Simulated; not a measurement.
# TaN: stress in a strained cell, part 2 of 2

TaN is deformed so: equal xy, yz and zx engineering shear strains of +3 %. What stress and forces result, by LAPW, PAW and all-electron datasets made for the crystal?

DFT PBE; a database cell (COD). «Crystal datasets» are all-electron PAW datasets made for this crystal. Earlier steps stand in the parts before.

## Step 5: Datasets made for this crystal

Contents of input.yaml:

```yaml
crystal:
  lattice:
    - [5.1960008669, 0.077940013, 0.077940013]
    - [-2.5305024022, 4.4608987423, 0.0285280247]
    - [0.043665, 0.043665, 2.911]
  atoms:
    - { symbol: Ta, position: [0.3333333333, 0.6666666667, 0.5] }
    - { symbol: Ta, position: [0.6666666667, 0.3333333333, 0.5] }
    - { symbol: Ta, position: [0.0, 0.0, 0.0] }
    - { symbol: "N", position: [0.39285, 0.0, 0.0] }
    - { symbol: "N", position: [0.60715, 0.60715, 0.0] }
    - { symbol: "N", position: [0.0, 0.39285, 0.0] }
kpoints:
  mp_grid: { grid: [6, 6, 9] }
scf:
  occupations: { method: fermi_dirac, width: 0.01 }
hamiltonian:
  xc: pbe
  pseudopotentials: { kind: all_electron, datasets: crystal }
output:
  forces: true
  stress: true
  eigenvalues: true
  efg: { contact_densities: true }
```

Launch:

```console
dft run input.yaml --threads 2 --pin off --max-ram 6144MiB --backend cpu --events-out ev --progress --plain --runs-dir out
```

Output:

```text
hamiltonian.pseudopotentials.datasets: crystal makes datasets for this crystal and solves the spheres of its atoms anew in each pass: cutoff 520.0 eV, the density's 2080.0 eV; for an error of 0.50 meV an atom under PBE, 3.0 meV for the cell; an energy difference from a run of another recipe may be off by several times the error for the cell, under r2SCAN by more, where some 0.1 meV an atom stays at smaller errors; N in spheres of 0.820 Å, 5 of its electrons in bands; Ta in spheres of 1.191 Å, 27 of its electrons in bands
band count auto-derived: 64 (N_el = 96.0; filled up to band 48; 58 by the electrons, moments and atoms)
Ta: output.efg is read without spin–orbit coupling, which moves field gradients at and beside such atoms by some per cent and up to a factor of two; PAW files take it under magnetization.noncollinear and magnetization.spin_orbit
Engine: dft
Pseudopotentials: kind: all_electron
Pseudopotential: Ta, paw, valence charge 27, recommended cutoff 520 eV (normal), Koelling and Harmon's equation, gaussian nucleus
Pseudopotential: N, paw, valence charge 5, recommended cutoff 520 eV (normal), Koelling and Harmon's equation, gaussian nucleus
Functional definition: PBE
  parameter kappa = 0.804
  parameter beta = 0.06672455060314922
  exchange = pbe_x(kappa = kappa, mu = beta*pi^2/3)
  correlation = pbe_c(beta = beta)
Crystal: 6 atoms, lattice volume = 68.018 Å³
Basis set: ecut = 520 eV, 1829 PW (Γ), exchange–correlation on 80×80×48 points (8 copies of the dense FFT grid, shifted against one another)
Bands: 64, of which v1, the nominal top of the filled ones, is band 48 counted from 1 (47 counted from 0)
Symmetry: 1 space group operations
Space group: P1 (ITA 1), of the structure as read, at distance tolerance 4.1e-5 Å
k-points: 164 of 324 (time reversal used)
Non-local potential: Ta, projectors of the file, l = 0: 2, l = 1: 2, l = 2: 1, l = 3: 2
Non-local potential: N, projectors of the file, l = 0: 1, l = 1: 1
PAW form: soft (Blöchl's): semilocal exchange-correlation on the pseudo side does not see the compensation charge
PAW one-centre angular grid: Ta, 590 points (default); XC on its mesh's 1775 points in the sphere
PAW one-centre angular grid: N, 110 points (default); XC on its mesh's 1891 points in the sphere
Initial density: superposition of atomic densities (neutral atoms: chi_scale 0, normalization atom)
Initial wavefunctions: pseudopotential atomic-orbital guess
Functional: x = pbe(κ = 0.804, μ = 0.2195149727645171), c = pbe(β = 0.06672455060314922)
iter 1 solved again at ethr=3.89e-2 eV; its pass at ethr=1.00e-1 eV (dr2=3.73e1 eV) is discarded
SCF iter   1: F=—  HF=-1278194.088531 eV  |F-HF|=—  |Δ(HF+E_count)|=         —  Δρ=2.14e-1  dr2=3.64e1  ethr=3.89e-2  ⟨swp⟩=2.0  Hψ=49521  notcnv=0
preconditioner: auto → Kerker (q_TF=auto, 2.890 Å⁻¹)  [metal: Δε(μ)=0.004 eV  Ē_g=23.274 eV  σ=0.010 eV  W_gap=0.09  n_scr=32 (ndim 8)  ℏωp=42.7 eV  f_vac=0.000  D(μ)=1.23/eV (n_scr^D=6)]
SCF iter   2: F=—  HF=-1278185.860294 eV  |F-HF|=—  |Δ(HF+E_count)|=    8.23e0  Δρ=7.26e-2  dr2=4.56e0  ethr=3.79e-2  ⟨swp⟩=3.1  Hψ=22980  notcnv=0  defer=1
preconditioner: auto → Resta (q_TF=auto, 2.890 Å⁻¹)  ε∞=4.2  [insulator: Δε(μ)=0.112 eV  Ē_g=23.727 eV  σ=0.010 eV  W_gap=0.67  n_scr=32 (ndim 8)  ℏωp=42.7 eV  f_vac=0.000  D(μ)=0.45/eV (n_scr^D=0)  ε∞_Penn≈4.2]
iter 3 solved again at ethr=3.92e-4 eV; its pass at ethr=4.75e-3 eV (dr2=3.76e-1 eV) is discarded
SCF iter   3: F=—  HF=-1278184.565360 eV  |F-HF|=—  |Δ(HF+E_count)|=    1.29e0  Δρ=3.50e-2  dr2=3.78e-1  ethr=3.92e-4  ⟨swp⟩=2.0  Hψ=46196  notcnv=0
SCF iter   4: F=—  HF=-1278184.565582 eV  |F-HF|=—  |Δ(HF+E_count)|=   2.22e-4  Δρ=1.39e-2  dr2=5.39e-2  ethr=3.92e-4  ⟨swp⟩=3.0  Hψ=26342  notcnv=0  defer=3
SCF iter   5: F=—  HF=-1278184.559345 eV  |F-HF|=—  |Δ(HF+E_count)|=   6.24e-3  Δρ=3.05e-3  dr2=5.56e-3  ethr=5.62e-5  ⟨swp⟩=3.1  Hψ=29102  notcnv=0  defer=2
SCF iter   6: F=—  HF=-1278184.560179 eV  |F-HF|=—  |Δ(HF+E_count)|=   8.34e-4  Δρ=8.06e-4  dr2=3.67e-4  ethr=5.79e-6  ⟨swp⟩=3.1  Hψ=25222  notcnv=0  defer=2
SCF iter   7: F=—  HF=-1278184.560207 eV  |F-HF|=—  |Δ(HF+E_count)|=   2.80e-5  Δρ=3.59e-4  dr2=1.31e-4  ethr=3.82e-7  ⟨swp⟩=3.0  Hψ=23875  notcnv=0
SCF iter   8: F=—  HF=-1278184.560166 eV  |F-HF|=—  |Δ(HF+E_count)|=   4.06e-5  Δρ=1.51e-4  dr2=9.21e-6  ethr=1.37e-7  ⟨swp⟩=3.0  Hψ=23085  notcnv=0
SCF iter   9: F=—  HF=-1278184.560145 eV  |F-HF|=—  |Δ(HF+E_count)|=   2.10e-5  Δρ=4.48e-5  dr2=1.42e-6  ethr=9.59e-9  ⟨swp⟩=3.0  Hψ=19820  notcnv=0
SCF iter  10: F=-1278184.560145 eV  HF=-1278184.560145 eV  |F-HF|=2.70e-8  |Δ(HF+E_count)|=   2.49e-8  Δρ=9.29e-6  dr2=5.89e-8  ethr=1.48e-9  ⟨swp⟩=3.0  Hψ=19776  notcnv=0
SCF 1 converged in 10 iterations: F = -1278184.560146 eV  dr2 = 5.89e-8
  Residual-converged pass: ⟨swp⟩=3.6  Hψ=20611  notcnv=0  max |occ|·‖R‖ = 6.6e-6 eV (tolerance 6.7e-6 eV)  dr2=5.93e-8  dr2_onsite=5.12e-8  max |Δocc| = 1.4e-10
SCF converged after 10 iterations
Free energy (F): -1278184.560146 eV
Harris-Foulkes:  -1278184.560146 eV  (|F-HF|=2.70e-8)
Internal energy: -1278184.559906 eV  (E = F + TS)
E sigma→0 (E₀):  -1278184.560026 eV
Entropy (-TS):   -0.000240 eV (-0.040 meV/atom)
Past the cutoff: the bands carry plane waves up to 1.75 times it, of which those up to 1.5 times it add -0.000342 eV an atom, each by itself; the spheres take 0.000160 eV an atom off the energy for waves past 1.75 times it
By the cutoff:   a pressure is off by up to 0.007 GPa (1.2 times the spheres' own share and the shells' term, over an atom's volume, and 0.004 GPa: a bound that held against runs at twice the plane waves)
Past the cutoffs: a stress includes 0.0019 GPa for waves and charges beyond them, in addition to the slope of what the spheres take
In the spheres:  the bands' charges fall short by 1.3e-6 e at most (sound up to 1e-3)
Fermi energy:    24.663786 eV
--- Per-component energies (eV) ---
  The terms above E_closure are by the made datasets' own strengths, without shells solved beside the bands.
--- Forces (eV/Å), atoms counted from 1 ---
  atom   1  Ta    -0.13648704    -0.09095281     0.06613809
  atom   2  Ta     0.14079058    -0.10941072     0.02559627
  atom   3  Ta     0.02440930    -0.40181422    -0.00064174
  atom   4  N     -0.00385196     0.12981167     0.06660240
  atom   5  N      0.04919516     0.20795380    -0.16089909
  atom   6  N     -0.07405310     0.26437593     0.00320044
  max |Σ_I F_I| component: 3.64e-5 eV/Å
--- Stress (GPa, compression-positive) ---
        6.118007      -5.566580      -5.670894
       -5.566580       6.087484      -5.728263
       -5.670894      -5.728263       5.237848
  P = ⅓ Tr σ = 5.8144 GPa (58.144 kbar)
--- PAW observables at the nuclei: V_zz in 10²¹ V/m², potentials from the cell's mean, atoms counted from 1 ---
  atom   1  Ta V_zz =   -21.115619   η = 0.4614   by run symmetry: allowed
            electrostatic potential = -14499.201025 V   contact ρ = 8150576.418331 e/Å³
  atom   2  Ta V_zz =   -21.117307   η = 0.4598   by run symmetry: allowed
            electrostatic potential = -14499.201052 V   contact ρ = 8150576.423631 e/Å³
  atom   3  Ta V_zz =   +11.518468   η = 0.2751   by run symmetry: allowed
            electrostatic potential = -14499.785459 V   contact ρ = 8150637.202127 e/Å³
  atom   4  N  V_zz =    -1.427496   η = 0.7253   by run symmetry: allowed
            electrostatic potential = -528.700519 V   contact ρ = 1414.294635 e/Å³
  atom   5  N  V_zz =    -1.196767   η = 0.6632   by run symmetry: allowed
            electrostatic potential = -528.715034 V   contact ρ = 1414.264833 e/Å³
  atom   6  N  V_zz =    -1.633282   η = 0.7761   by run symmetry: allowed
            electrostatic potential = -528.686543 V   contact ρ = 1414.327703 e/Å³
--- Band table (eV; the first three rows and the last of 164) ---
  k-point 0: bands = ["-44.6664", "-44.6211", "-44.0342", "-11.5003", "-11.4863", "-11.1491", "-11.1338", "-10.9667", "-10.8588", "-10.7040", "-10.6982", "-10.0875", "3.5435", "3.5459", "3.5488", "3.5567", "3.5611", "3.5649", "3.5728", "3.5760", "3.5792", "3.5806", "3.6023", "3.6052", "3.6085", "3.6264", "4.1104", "4.1468", "4.1688", "4.1708", "4.1818", "4.1840", "4.2354", "6.3856", "9.0351", "9.1078", "15.3296", "18.0568", "18.1841", "18.2402", "18.8999", "18.9598", "19.5473", "19.8144", "20.4438", "21.3372", "22.7925", "23.7763", "23.7825", "25.2480", "25.3157", "26.5351", "26.6017", "26.6784", "27.1311", "27.9235", "27.9568", "29.7748"]
  k-point 1: bands = ["-44.6612", "-44.6161", "-44.0297", "-11.4831", "-11.4694", "-11.1324", "-11.1148", "-11.0715", "-10.9527", "-10.7024", "-10.6977", "-10.1683", "3.5453", "3.5467", "3.5490", "3.5599", "3.5620", "3.5658", "3.5737", "3.5757", "3.5797", "3.5821", "3.6019", "3.6026", "3.6058", "3.6206", "4.1122", "4.1469", "4.1689", "4.1710", "4.1836", "4.1860", "4.2296", "6.6135", "8.9740", "9.0425", "15.7371", "17.8465", "17.9708", "18.4183", "18.7823", "18.8828", "19.5085", "19.7069", "19.8164", "21.7987", "23.2887", "23.3036", "23.3820", "25.8446", "25.9265", "26.5666", "26.6545", "26.8482", "27.3758", "27.9449", "28.0387", "29.6400"]
  k-point 2: bands = ["-44.6478", "-44.6033", "-44.0182", "-11.4393", "-11.4266", "-11.3317", "-11.1849", "-11.0857", "-11.0636", "-10.7007", "-10.6981", "-10.3683", "3.5412", "3.5449", "3.5526", "3.5653", "3.5666", "3.5685", "3.5739", "3.5796", "3.5815", "3.5893", "3.5913", "3.6023", "3.6059", "3.6076", "4.1156", "4.1472", "4.1679", "4.1704", "4.1893", "4.1923", "4.2159", "7.2199", "8.8124", "8.8696", "16.8199", "17.3434", "17.4623", "17.9913", "18.6240", "18.6448", "19.3208", "19.4333", "19.5725", "22.8020", "22.8318", "23.1233", "24.6510", "26.0783", "26.2074", "26.7106", "26.8330", "27.3747", "28.0128", "28.3406", "28.5328", "29.5018"]
  k-point 163: bands = ["-44.6057", "-44.5962", "-43.9966", "-11.7480", "-11.6741", "-11.3773", "-11.2942", "-11.0384", "-10.9523", "-10.7310", "-10.6947", "-10.6739", "3.5256", "3.5343", "3.5456", "3.5623", "3.5747", "3.5760", "3.5799", "3.5833", "3.5876", "3.5914", "3.5942", "3.6012", "3.6086", "3.6123", "4.1173", "4.1474", "4.1643", "4.1676", "4.1900", "4.2044", "4.2050", "8.2648", "8.5893", "8.9247", "16.1569", "16.6314", "17.1327", "17.3416", "17.7700", "18.5102", "19.2000", "19.8460", "20.5052", "21.6105", "22.8071", "23.7463", "25.1355", "26.0343", "27.8187", "27.8484", "28.1619", "28.4152", "28.8091", "29.3183", "29.9536", "30.2909"]
```

It took 3.1 min on 2 threads of Intel Xeon 6975P-C (Granite Rapids), shared host; peak memory 3.7 GiB.

This run gives: pressure 5.81 GPa; no gap; largest force 0.403 eV/Å; Vzz Ta1 -21.12 (η = 0.46), Ta2 -21.12 (η = 0.46), Ta3 11.52 (η = 0.28), N4 -1.43 (η = 0.73) (10²¹ V/m²).

## Step 6: Side by side

Stress (GPa, compression positive):

```csv
method,xx,yy,zz,yz,xz,xy
LAPW,6.12,6.09,5.24,-5.73,-5.67,-5.57
PAW,6.08,6.05,5.14,-5.76,-5.71,-5.59
crystal datasets,6.12,6.09,5.24,-5.73,-5.67,-5.57
```

Forces (eV/Å):

```csv
atom,LAPW x,LAPW y,LAPW z,PAW x,PAW y,PAW z,crystal datasets x,crystal datasets y,crystal datasets z
Ta1,-0.136,-0.091,0.066,-0.136,-0.092,0.067,-0.136,-0.091,0.066
Ta2,0.141,-0.109,0.026,0.140,-0.110,0.026,0.141,-0.109,0.026
Ta3,0.024,-0.402,-0.001,0.024,-0.407,-0.001,0.024,-0.402,-0.001
N4,-0.004,0.130,0.067,0.008,0.131,0.068,-0.004,0.130,0.067
N5,0.049,0.208,-0.161,0.044,0.201,-0.163,0.049,0.208,-0.161
N6,-0.074,0.264,0.003,-0.081,0.277,0.004,-0.074,0.264,0.003
```

| method | pressure (GPa) | largest force (eV/Å) | Vzz Ta1 (10²¹ V/m²) | Vzz Ta2 (10²¹ V/m²) | Vzz Ta3 (10²¹ V/m²) | SCF cycles, all passes |
| --- | --- | --- | --- | --- | --- | --- |
| LAPW | 5.82 | 0.403 | – | – | – | 12 |
| PAW | 5.75 | 0.408 | -22.89 | -22.90 | 14.25 | 7 |
| crystal datasets | 5.81 | 0.403 | -21.12 | -21.12 | 11.52 | 10 |

## Step 7: What came out

What follows sums up all 2 parts.

| quantity | value |
| --- | --- |
| pressure | LAPW 5.82, PAW 5.75, crystal datasets 5.81 GPa |
| largest shear or deviatoric stress (LAPW) | 5.73 GPa |

**Reading.** The largest part of the stress beyond the pressure is 5.73 GPa in size; the atoms are carried along and not relaxed. No run of the undeformed cell stands beside it, so the pressure holds what the given cell had before the change. PAW: stress within 0.10 GPa of LAPW, forces within 13 meV/Å. Crystal datasets: stress within 0.01 GPa of LAPW, forces within 1 meV/Å. Spin-orbit coupling is left out, though the cell holds Ta; in elements this heavy it can shift bands and gaps by tenths of an eV.
